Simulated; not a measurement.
# MgS: a listed cell, distorted in several ways

Aim: see how energy, forces, stress and gap of MgS answer to moves of single atoms, swapped elements, distortions that keep the symmetry. Nothing is relaxed unless a step says so.

Program: an electronic-structure code. Level of theory: DFT PBE, scalar-relativistic, plane waves, PAW. These are calculated values, not measurements.

## (1) The structure to begin with

Symmetry: P6_3mc, No. 186, hexagonal system. The conventional cell has a = 4.035 Å, b = 4.035 Å, c = 6.432 Å, α = 90.00°, β = 90.00°, γ = 120.00°. Around Mg (site symmetry 3m) lie 4 S at 2.45 to 2.47 Å. Around S (site symmetry 3m) lie 4 Mg at 2.45 to 2.47 Å.

As a file:

```xyz
4
Lattice="4.0346 0.0000 0.0000 -2.0173 3.4941 0.0000 0.0000 0.0000 6.4323" Properties=species:S:1:pos:R:3 pbc="T T T"
Mg    2.0173    1.1647    3.1888
Mg    0.0000    2.3294    6.4050
S     0.0000    2.3294    2.4394
S     2.0173    1.1647    5.6556
```

The structure comes from the Materials Project (structure only).

## (2) A distortion that keeps the symmetry

Against the listed cell: strain xx, yy, zz, yz, xz, xy = -3.3, -3.3, -0.3, +0.0, +0.0, +0.0 %; atoms moved by 0.10 Å root mean square, at most 0.10 Å.

File input.yaml:

```yaml
crystal:
  lattice:
    - [3.899785326, 0.0, 0.0]
    - [-1.949892663, 3.3773131616, 0.0]
    - [0.0, 0.0, 6.4102957339]
  atoms:
    - { symbol: Mg, position: [0.66666667, 0.33333333, 0.4802082974] }
    - { symbol: Mg, position: [0.33333333, 0.66666667, 0.9802082974] }
    - { symbol: S, position: [0.33333333, 0.66666667, 0.3947907026] }
    - { symbol: S, position: [0.66666667, 0.33333333, 0.8947907026] }
basis:
  ecutwfc: 420
kpoints:
  mp_grid: { grid: [6, 6, 4] }
hamiltonian:
  xc: pbe
scf:
  occupations: { method: gaussian, width: 0.02 }
output:
  forces: true
  stress: true
  eigenvalues: true
```

Run with:

```console
dft run input.yaml --threads 1 --pin off --max-ram 1331MiB --backend cpu --events-out ev --progress --plain --runs-dir out
```

What it wrote (excerpt; [...] marks lines left out):

```text
Warning: RAYON_NUM_THREADS=1 ignored (pool sized by the plan → 1); use --threads N
[...]
Pseudopotentials: kind: paw
Pseudopotential: Mg, paw, valence charge 10, recommended cutoff 420 eV (normal), Mg.paw
Pseudopotential: S, paw, valence charge 6, recommended cutoff 420 eV (normal), S.paw
Functional definition: PBE
[...]
Crystal: 4 atoms, lattice volume = 84.429 Å³
Basis set: ecut = 420 eV, 1677 PW (Γ), exchange–correlation on 54×54×90 points (8 copies of the dense FFT grid, shifted against one another)
Bands: 20, of which v1, the nominal top of the filled ones, is band 16 counted from 1 (15 counted from 0)
Symmetry: 12 space group operations
Space group: P63mc (ITA 186), of the structure as read, at distance tolerance 4.4e-5 Å
k-points: 21 of 144 (time reversal used)
[...]
SCF iter   1: F=—  HF=-5657.040171 eV  |F-HF|=—  |Δ(HF+E_count)|=         —  Δρ=6.30e-4  dr2=2.21e-4  ethr=1.77e-3  ⟨swp⟩=6.3  Hψ=2118  notcnv=0
[...]
SCF iter   6: F=-5657.036609 eV  HF=-5657.036609 eV  |F-HF|=6.36e-9  |Δ(HF+E_count)|=   3.44e-8  Δρ=4.48e-6  dr2=1.69e-8  ethr=3.13e-10  ⟨swp⟩=5.3  Hψ=1736  notcnv=0
[...]
SCF converged after 6 iterations
Free energy (F): -5657.036609 eV
[...]
E sigma→0 (E₀):  -5657.036609 eV
Fermi energy:    5.881527 eV
[...]
--- Forces (eV/Å), atoms counted from 1 ---
  atom   1  Mg    -0.00000000     0.00000000     0.92580437
  atom   2  Mg    -0.00000000    -0.00000000     0.92580437
  atom   3  S     -0.00000000     0.00000000    -0.92580178
  atom   4  S      0.00000000    -0.00000000    -0.92580178
[...]
--- Stress (GPa, compression-positive) ---
       11.709040       0.000000       0.000000
       -0.000000      11.709040       0.000000
        0.000000       0.000000      -0.702097
  P = ⅓ Tr σ = 7.5720 GPa (75.720 kbar)
--- Band table (eV; the first three rows and the last of 21) ---
  k-point 0: bands = ["-69.8283", "-69.8282", "-36.6066", "-36.6035", "-36.5746", "-36.5746", "-36.5741", "-36.5741", "-7.8009", "-7.0385", "0.5824", "3.2070", "3.2070", "3.5921", "3.5921", "4.0955", "7.6676", "8.9656", "11.5158", "11.5158"]
[...]
```

It took 5.8 s on 1 thread of an x86-64 CPU, shared host; peak memory 0.36 GiB.

## (3) A further run, with the input changed

input.yaml: that of step 2 with these lines changed.

```diff
@@ -13,3 +13,3 @@
 kpoints:
-  mp_grid: { grid: [6, 6, 4] }
+  mp_grid: { grid: [1, 1, 1] }
 hamiltonian:
@@ -18,5 +18,6 @@
   occupations: { method: gaussian, width: 0.02 }
+  max_iter: 100
 output:
   forces: true
+  eigenvalues: true
   stress: true
-  eigenvalues: true
```

Run with:

```console
dft run input.yaml --threads 1 --pin off --max-ram 1331MiB --backend cpu --events-out ev --progress --plain --runs-dir out
```

What it wrote (excerpt; [...] marks lines left out):

```text
Warning: RAYON_NUM_THREADS=1 ignored (pool sized by the plan → 1); use --threads N
[...]
[... 4 set-up lines as earlier in the session ...]
[...]
Crystal: 4 atoms, lattice volume = 84.429 Å³
Basis set: ecut = 420 eV, 1677 PW (Γ), exchange–correlation on 54×54×90 points (8 copies of the dense FFT grid, shifted against one another)
Bands: 20, of which v1, the nominal top of the filled ones, is band 16 counted from 1 (15 counted from 0)
[... 2 set-up lines as earlier in the session ...]
k-points: 1
[...]
SCF iter   1: F=—  HF=-5649.467068 eV  |F-HF|=—  |Δ(HF+E_count)|=         —  Δρ=3.29e-2  dr2=1.37e0  ethr=1.77e-3  ⟨swp⟩=7.0  Hψ=118  notcnv=0
[...]
SCF iter   7: F=-5649.138518 eV  HF=-5649.138518 eV  |F-HF|=6.31e-8  |Δ(HF+E_count)|=   3.59e-6  Δρ=7.42e-6  dr2=5.87e-8  ethr=3.13e-10  ⟨swp⟩=4.0  Hψ=103  notcnv=0
[...]
SCF converged after 7 iterations
Free energy (F): -5649.138518 eV
[...]
E sigma→0 (E₀):  -5649.138518 eV
Fermi energy:    6.499250 eV
[...]
--- Forces (eV/Å), atoms counted from 1 ---
  atom   1  Mg     0.00000000     0.00000000     0.38492401
  atom   2  Mg    -0.00000000     0.00000000     0.38492401
  atom   3  S     -0.00000000    -0.00000000    -0.38492154
  atom   4  S      0.00000000     0.00000000    -0.38492154
[...]
--- Stress (GPa, compression-positive) ---
       25.561272       0.000000      -0.000000
        0.000000      25.561272       0.000000
       -0.000000      -0.000000       5.868606
  P = ⅓ Tr σ = 18.9970 GPa (189.970 kbar)
--- Band table (eV) ---
  k-point 0: bands = ["-70.4346", "-70.4345", "-37.2401", "-37.2373", "-37.1731", "-37.1731", "-37.1726", "-37.1726", "-6.9415", "-6.0764", "1.0220", "4.0072", "4.0072", "4.4387", "4.4387", "4.8576", "8.1409", "9.4288", "11.9353", "11.9353"]
```

Wall time 1.4 s (1 thread of an x86-64 CPU, shared host); peak memory 0.29 GiB.

## (4) Can this result be trusted?

The run converged and reported no error. That alone doesn't make the input a sound one.

Look at the input: kpoints.mp_grid.grid is [1, 1, 1]. One k-point can't sample the Brillouin zone of so small a cell.

The way back: set kpoints.mp_grid.grid to [6, 6, 4].

| run | ending | energy change | pressure (GPa) | gap (eV) | force (eV/Å) | cycles | time |
| --- | --- | --- | --- | --- | --- | --- | --- |
| step 2 | converged | 0 | 7.6 | 3.57 | 0.93 | 6 | 5.8 s |
| altered | converged | +1.97 eV/atom | 19.0 | 3.28 | 0.38 | 7 | 1.4 s |

Changing the k-point mesh moves the energy by +1.97 eV/atom, and the pressure goes from 7.6 to 19.0 GPa, the gap on the mesh goes from 3.57 to 3.28 eV and the largest force goes from 0.93 to 0.38 eV/Å. The energy is not variational in the mesh, so the sign tells nothing. Cost: 7 SCF cycles against 6, 1.4 s against 5.8 s.

## (5) A single atom displaced

The change: atom 2 (Mg) moved by 0.15 Å.

File input.yaml:

```yaml
crystal:
  lattice:
    - [4.0346224068, 0.0, 0.0]
    - [-2.0173112034, 3.494085499, 0.0]
    - [0.0, 0.0, 6.43229418]
  atoms:
    - { symbol: Mg, position: [0.66666667, 0.33333333, 0.49575485] }
    - { symbol: Mg, position: [0.3373617497, 0.6383731437, 0.9824267904] }
    - { symbol: S, position: [0.33333333, 0.66666667, 0.37924415] }
    - { symbol: S, position: [0.66666667, 0.33333333, 0.87924415] }
basis:
  ecutwfc: 420
kpoints:
  mp_grid: { grid: [6, 6, 4] }
hamiltonian:
  xc: pbe
scf:
  occupations: { method: gaussian, width: 0.02 }
output:
  forces: true
  stress: true
  eigenvalues: true
```

Run with:

```console
dft run input.yaml --threads 1 --pin off --max-ram 1331MiB --backend cpu --events-out ev --progress --plain --runs-dir out
```

What it wrote (excerpt; [...] marks lines left out):

```text
Warning: RAYON_NUM_THREADS=1 ignored (pool sized by the plan → 1); use --threads N
[...]
[... 4 set-up lines as earlier in the session ...]
[...]
Crystal: 4 atoms, lattice volume = 90.678 Å³
Basis set: ecut = 420 eV, 1785 PW (Γ), exchange–correlation on 54×54×90 points (8 copies of the dense FFT grid, shifted against one another)
Bands: 20, of which v1, the nominal top of the filled ones, is band 16 counted from 1 (15 counted from 0)
Symmetry: 1 space group operations
Space group: P1 (ITA 1), of the structure as read, at distance tolerance 4.5e-5 Å
k-points: 76 of 144 (time reversal used)
[...]
SCF iter   1: F=—  HF=-5657.394456 eV  |F-HF|=—  |Δ(HF+E_count)|=         —  Δρ=6.15e-4  dr2=2.51e-4  ethr=1.77e-3  ⟨swp⟩=6.5  Hψ=7779  notcnv=0
[...]
SCF iter   6: F=-5657.391171 eV  HF=-5657.391171 eV  |F-HF|=1.54e-8  |Δ(HF+E_count)|=   1.08e-7  Δρ=6.83e-6  dr2=3.21e-8  ethr=3.13e-10  ⟨swp⟩=3.1  Hψ=6890  notcnv=0
[...]
SCF converged after 6 iterations
Free energy (F): -5657.391171 eV
[...]
E sigma→0 (E₀):  -5657.391171 eV
Fermi energy:    5.014884 eV
[...]
--- Forces (eV/Å), atoms counted from 1 ---
  atom   1  Mg     0.00115053     0.00006769    -0.08963031
  atom   2  Mg    -0.64037714     0.63800338     0.59684360
  atom   3  S      0.02590231    -0.03571117    -0.26633344
  atom   4  S      0.61332301    -0.60235639    -0.24092168
[...]
--- Stress (GPa, compression-positive) ---
        3.150322      -0.959343      -0.605945
       -0.959343       0.934638       0.566580
       -0.605944       0.566579      -0.012713
  P = ⅓ Tr σ = 1.3574 GPa (13.574 kbar)
--- Band table (eV; the first three rows and the last of 76) ---
  k-point 0: bands = ["-70.7364", "-70.5685", "-37.5010", "-37.4946", "-37.4795", "-37.3305", "-37.3204", "-37.3198", "-8.1732", "-7.3918", "0.0918", "2.5031", "2.7096", "3.1016", "3.1563", "3.3368", "6.6929", "7.9388", "10.6208", "10.7808"]
[...]
```

Run time: 21 s. Hardware: 1 thread of an x86-64 CPU, shared host; peak memory 0.44 GiB.

## (6) One atom moved

What differs from the listed cell: atom 2 (Mg) moved by 0.38 Å.

input.yaml: that of step 5 with these lines changed.

```diff
@@ -7,3 +7,3 @@
     - { symbol: Mg, position: [0.66666667, 0.33333333, 0.49575485] }
-    - { symbol: Mg, position: [0.3373617497, 0.6383731437, 0.9824267904] }
+    - { symbol: Mg, position: [0.33333333, 0.66666667, 1.0540544224] }
     - { symbol: S, position: [0.33333333, 0.66666667, 0.37924415] }
```

Run with:

```console
dft run input.yaml --threads 1 --pin off --max-ram 1331MiB --backend cpu --events-out ev --progress --plain --runs-dir out
```

What it wrote (excerpt; [...] marks lines left out):

```text
Warning: RAYON_NUM_THREADS=1 ignored (pool sized by the plan → 1); use --threads N
[...]
[... 4 set-up lines as earlier in the session ...]
[...]
Crystal: 4 atoms, lattice volume = 90.678 Å³
Basis set: ecut = 420 eV, 1785 PW (Γ), exchange–correlation on 54×54×90 points (8 copies of the dense FFT grid, shifted against one another)
Bands: 20, of which v1, the nominal top of the filled ones, is band 16 counted from 1 (15 counted from 0)
Symmetry: 6 space group operations
Space group: P3m1 (ITA 156), of the structure as read, at distance tolerance 4.5e-5 Å
k-points: 24 of 144 (time reversal used)
[...]
SCF iter   6: F=-5656.738195 eV  HF=-5656.738195 eV  |F-HF|=1.67e-8  |Δ(HF+E_count)|=   8.35e-8  Δρ=5.69e-6  dr2=2.43e-8  ethr=3.13e-10  ⟨swp⟩=3.2  Hψ=2127  notcnv=0
[...]
SCF converged after 6 iterations
Free energy (F): -5656.738195 eV
[...]
E sigma→0 (E₀):  -5656.738195 eV
Fermi energy:    5.109392 eV
[...]
--- Forces (eV/Å), atoms counted from 1 ---
  atom   1  Mg     0.00000000    -0.00000000     0.73684029
  atom   2  Mg    -0.00000000     0.00000000    -4.95276977
  atom   3  S      0.00000000     0.00000000     3.45924365
  atom   4  S      0.00000000    -0.00000000     0.75671775
[...]
--- Stress (GPa, compression-positive) ---
       -0.441198       0.000000       0.000000
       -0.000000      -0.441198       0.000000
        0.000000       0.000000      11.826870
  P = ⅓ Tr σ = 3.6482 GPa (36.482 kbar)
--- Band table (eV; the first three rows and the last of 24) ---
  k-point 0: bands = ["-71.0628", "-70.3951", "-37.8225", "-37.8225", "-37.8075", "-37.1625", "-37.1482", "-37.1482", "-8.6316", "-6.9918", "-0.2042", "2.1436", "2.1436", "3.0537", "3.7983", "3.7983", "6.4204", "8.1805", "10.4674", "10.4674"]
[...]
```

Wall time 6.1 s (1 thread of an x86-64 CPU, shared host); peak memory 0.36 GiB.

## (7) Again, with mp_grid.grid [3, 3, 2]

input.yaml: that of step 6 with these lines changed.

```diff
@@ -13,3 +13,3 @@
 kpoints:
-  mp_grid: { grid: [6, 6, 4] }
+  mp_grid: { grid: [3, 3, 2] }
 hamiltonian:
@@ -20,3 +20,3 @@
   forces: true
+  eigenvalues: true
   stress: true
-  eigenvalues: true
```

Run with:

```console
dft run input.yaml --threads 1 --pin off --max-ram 1331MiB --backend cpu --events-out ev --progress --plain --runs-dir out
```

What it wrote (excerpt; [...] marks lines left out):

```text
Warning: RAYON_NUM_THREADS=1 ignored (pool sized by the plan → 1); use --threads N
[...]
[... 4 set-up lines as earlier in the session ...]
[...]
Crystal: 4 atoms, lattice volume = 90.678 Å³
Basis set: ecut = 420 eV, 1785 PW (Γ), exchange–correlation on 54×54×90 points (8 copies of the dense FFT grid, shifted against one another)
Bands: 20, of which v1, the nominal top of the filled ones, is band 16 counted from 1 (15 counted from 0)
[... 2 set-up lines as earlier in the session ...]
k-points: 6 of 18 (time reversal used)
[...]
SCF iter   1: F=—  HF=-5656.654417 eV  |F-HF|=—  |Δ(HF+E_count)|=         —  Δρ=9.48e-4  dr2=1.32e-3  ethr=1.77e-3  ⟨swp⟩=6.3  Hψ=634  notcnv=0
[...]
SCF iter   6: F=-5656.652560 eV  HF=-5656.652560 eV  |F-HF|=2.25e-8  |Δ(HF+E_count)|=   4.03e-7  Δρ=4.55e-6  dr2=2.27e-8  ethr=3.13e-10  ⟨swp⟩=6.8  Hψ=542  notcnv=0
[...]
SCF converged after 6 iterations
Free energy (F): -5656.652560 eV
[...]
E sigma→0 (E₀):  -5656.652560 eV
Fermi energy:    5.132513 eV
[...]
--- Forces (eV/Å), atoms counted from 1 ---
  atom   1  Mg     0.00000000    -0.00000000     0.73023506
  atom   2  Mg    -0.00000000     0.00000000    -4.95411823
  atom   3  S      0.00000000     0.00000000     3.45846785
  atom   4  S      0.00000000    -0.00000000     0.76535859
[...]
--- Stress (GPa, compression-positive) ---
        0.050503       0.000000       0.000000
        0.000000       0.050503       0.000000
        0.000000       0.000000      11.563339
  P = ⅓ Tr σ = 3.8881 GPa (38.881 kbar)
--- Band table (eV; the first three rows and the last of 6) ---
  k-point 0: bands = ["-71.0705", "-70.4053", "-37.8298", "-37.8298", "-37.8157", "-37.1733", "-37.1580", "-37.1580", "-8.6039", "-6.9581", "-0.1872", "2.1682", "2.1682", "3.0802", "3.8273", "3.8273", "6.4376", "8.1960", "10.4786", "10.4786"]
[...]
```

Run time: 2.2 s. Hardware: 1 thread of an x86-64 CPU, shared host; peak memory 0.31 GiB.

| run | ending | energy change | pressure (GPa) | gap (eV) | force (eV/Å) | cycles | time |
| --- | --- | --- | --- | --- | --- | --- | --- |
| step 6 | converged | 0 | 3.6 | 2.62 | 4.95 | 6 | 6.1 s |
| variant | converged | +21.4 meV/atom | 3.9 | 2.61 | 4.95 | 6 | 2.2 s |

Changing the k-point mesh moves the energy by +21.4 meV/atom. Sampling errors have no fixed sign. Cost: the same number of cycles, 2.2 s against 6.1 s. The variant is not converged in its settings.

## (8) Substitution of an element: S → O, probe on a coarse mesh

Against the listed cell: O takes all sites of S, and lengths are scaled by 0.905 as a first guess of the size; strain xx, yy, zz, yz, xz, xy = +5.4, +5.4, +3.9, +0.0, +0.0, +0.0 %; atoms moved by 0.06 Å root mean square, at most 0.06 Å.

File input.yaml:

```yaml
crystal:
  lattice:
    - [3.8482422375, 0.0, 0.0]
    - [-1.9241211187, 3.3326755376, 0.0]
    - [0.0, 0.0, 6.0478464682]
  atoms:
    - { symbol: Mg, position: [0.66666667, 0.33333333, 0.5050827816] }
    - { symbol: Mg, position: [0.33333333, 0.66666667, 1.0050827816] }
    - { symbol: O, position: [0.33333333, 0.66666667, 0.3699162184] }
    - { symbol: O, position: [0.66666667, 0.33333333, 0.8699162184] }
basis:
  ecutwfc: 420
kpoints:
  mp_grid: { grid: [6, 6, 4] }
hamiltonian:
  xc: pbe
scf:
  occupations: { method: gaussian, width: 0.1 }
output:
  forces: true
  stress: true
  eigenvalues: true
```

Run with:

```console
dft run input.yaml --threads 1 --pin off --max-ram 1331MiB --backend cpu --events-out ev --progress --plain --runs-dir out
```

What it wrote (excerpt; [...] marks lines left out):

```text
Warning: RAYON_NUM_THREADS=1 ignored (pool sized by the plan → 1); use --threads N
[...]
[... 2 set-up lines as earlier in the session ...]
Pseudopotential: O, paw, valence charge 6, recommended cutoff 420 eV (normal), O.paw
[... 1 set-up line as earlier in the session ...]
[...]
Crystal: 4 atoms, lattice volume = 77.563 Å³
Basis set: ecut = 420 eV, 1509 PW (Γ), exchange–correlation on 54×54×90 points (8 copies of the dense FFT grid, shifted against one another)
Bands: 20, of which v1, the nominal top of the filled ones, is band 16 counted from 1 (15 counted from 0)
[... 1 set-up line as earlier in the session ...]
Space group: P63mc (ITA 186), of the structure as read, at distance tolerance 4.3e-5 Å
k-points: 21 of 144 (time reversal used)
[...]
SCF iter   6: F=-4985.261610 eV  HF=-4985.261610 eV  |F-HF|=2.23e-8  |Δ(HF+E_count)|=   9.74e-7  Δρ=1.06e-5  dr2=6.87e-8  ethr=3.13e-10  ⟨swp⟩=6.3  Hψ=1908  notcnv=0
[...]
SCF converged after 6 iterations
Free energy (F): -4985.261610 eV
[...]
E sigma→0 (E₀):  -4985.261610 eV
Fermi energy:    2.033831 eV
[...]
--- Forces (eV/Å), atoms counted from 1 ---
  atom   1  Mg    -0.00000000    -0.00000000    -0.05138084
  atom   2  Mg     0.00000000     0.00000000    -0.05138084
  atom   3  O      0.00000000    -0.00000000     0.05143692
  atom   4  O     -0.00000000     0.00000000     0.05143692
[...]
--- Stress (GPa, compression-positive) ---
      -20.147094      -0.000000      -0.000000
       -0.000000     -20.147094      -0.000000
       -0.000000      -0.000000     -21.101810
  P = ⅓ Tr σ = -20.4653 GPa (-204.653 kbar)
--- Band table (eV; the first three rows and the last of 21) ---
  k-point 0: bands = ["-72.6438", "-72.6436", "-39.4057", "-39.4057", "-39.4049", "-39.4049", "-39.3809", "-39.3762", "-13.6572", "-13.4203", "-0.7615", "1.0714", "1.0714", "1.1942", "1.2693", "1.2693", "2.7933", "6.6873", "8.2067", "12.3601"]
[...]
```

It took 4.6 s on 1 thread of an x86-64 CPU, shared host; peak memory 0.34 GiB.

## (9) Substitution of an element: S → O

input.yaml: that of step 8 with these lines changed.

```diff
@@ -13,3 +13,3 @@
 kpoints:
-  mp_grid: { grid: [6, 6, 4] }
+  mp_grid: { grid: [9, 9, 6] }
 hamiltonian:
@@ -17,3 +17,3 @@
 scf:
-  occupations: { method: gaussian, width: 0.1 }
+  occupations: { method: gaussian, width: 0.02 }
 output:
@@ -22 +22,2 @@
   eigenvalues: true
+  populations: true
```

Run with:

```console
dft run input.yaml --threads 1 --pin off --max-ram 1331MiB --backend cpu --events-out ev --progress --plain --runs-dir out
```

What it wrote (excerpt; [...] marks lines left out):

```text
Warning: RAYON_NUM_THREADS=1 ignored (pool sized by the plan → 1); use --threads N
[...]
[... 4 set-up lines as earlier in the session ...]
[...]
Crystal: 4 atoms, lattice volume = 77.563 Å³
Basis set: ecut = 420 eV, 1509 PW (Γ), exchange–correlation on 54×54×90 points (8 copies of the dense FFT grid, shifted against one another)
Bands: 20, of which v1, the nominal top of the filled ones, is band 16 counted from 1 (15 counted from 0)
[... 2 set-up lines as earlier in the session ...]
k-points: 48 of 486 (time reversal used)
[...]
E sigma→0 (E₀):  -4985.262035 eV
Fermi energy:    2.030968 eV
[...]
--- Forces (eV/Å), atoms counted from 1 ---
  atom   1  Mg    -0.00000000    -0.00000000    -0.05132736
  atom   2  Mg     0.00000000     0.00000000    -0.05132736
  atom   3  O      0.00000000     0.00000000     0.05137143
  atom   4  O     -0.00000000     0.00000000     0.05137143
[...]
--- Stress (GPa, compression-positive) ---
      -20.146176      -0.000000      -0.000000
       -0.000000     -20.146176      -0.000000
       -0.000000      -0.000000     -21.097603
  P = ⅓ Tr σ = -20.4633 GPa (-204.633 kbar)
--- Band table (eV; the first three rows and the last of 48) ---
  k-point 0: bands = ["-72.6441", "-72.6439", "-39.4059", "-39.4059", "-39.4051", "-39.4051", "-39.3812", "-39.3765", "-13.6577", "-13.4208", "-0.7618", "1.0709", "1.0709", "1.1938", "1.2688", "1.2688", "2.7930", "6.6870", "8.2062", "12.3599"]
[...]
--- Löwdin populations: 4 sites ---
  site symbol       q [e]
     0     Mg      8.5254
     1     Mg      8.5254
     2      O      7.2941
     3      O      7.2941
  spilling = 0.011279 (of n_electrons = 32.000000)
```

It took 13 s on 1 thread of an x86-64 CPU, shared host; peak memory 0.38 GiB.

Site by site:

| atom | Löwdin electrons |
| --- | --- |
| Mg1 | 8.53 |
| Mg2 | 8.53 |
| O3 | 7.29 |
| O4 | 7.29 |

The Löwdin counts miss 0.36 of the 32 electrons, which the atomic orbitals do not span, so they are no charges.

## (10) Results

| step | case | energy (meV/atom) | pressure (GPa) | largest force (eV/Å) | gap on the mesh (eV) |
| --- | --- | --- | --- | --- | --- |
| 2 | a distortion that keeps the symmetry | +0.0 | 7.6 | 0.93 | 3.57 |
| 5 | a single atom displaced | -88.6 | 1.4 | 1.08 | 3.36 |
| 6 | one atom moved | +74.6 | 3.6 | 4.95 | 2.62 |
| 9 | substitution of an element: S → O | n/a | -20.5 | 0.05 | 1.52 |

Energies are counted from step 2, with the smearing taken to zero. Other atoms or functionals have another zero of energy (n/a). 

Among the distorted cells of the listed formula and level the largest force, 4.95 eV/Å, acts on Mg2 in step 6. Among the distorted cells the gap runs from 2.62 eV to 3.57 eV.
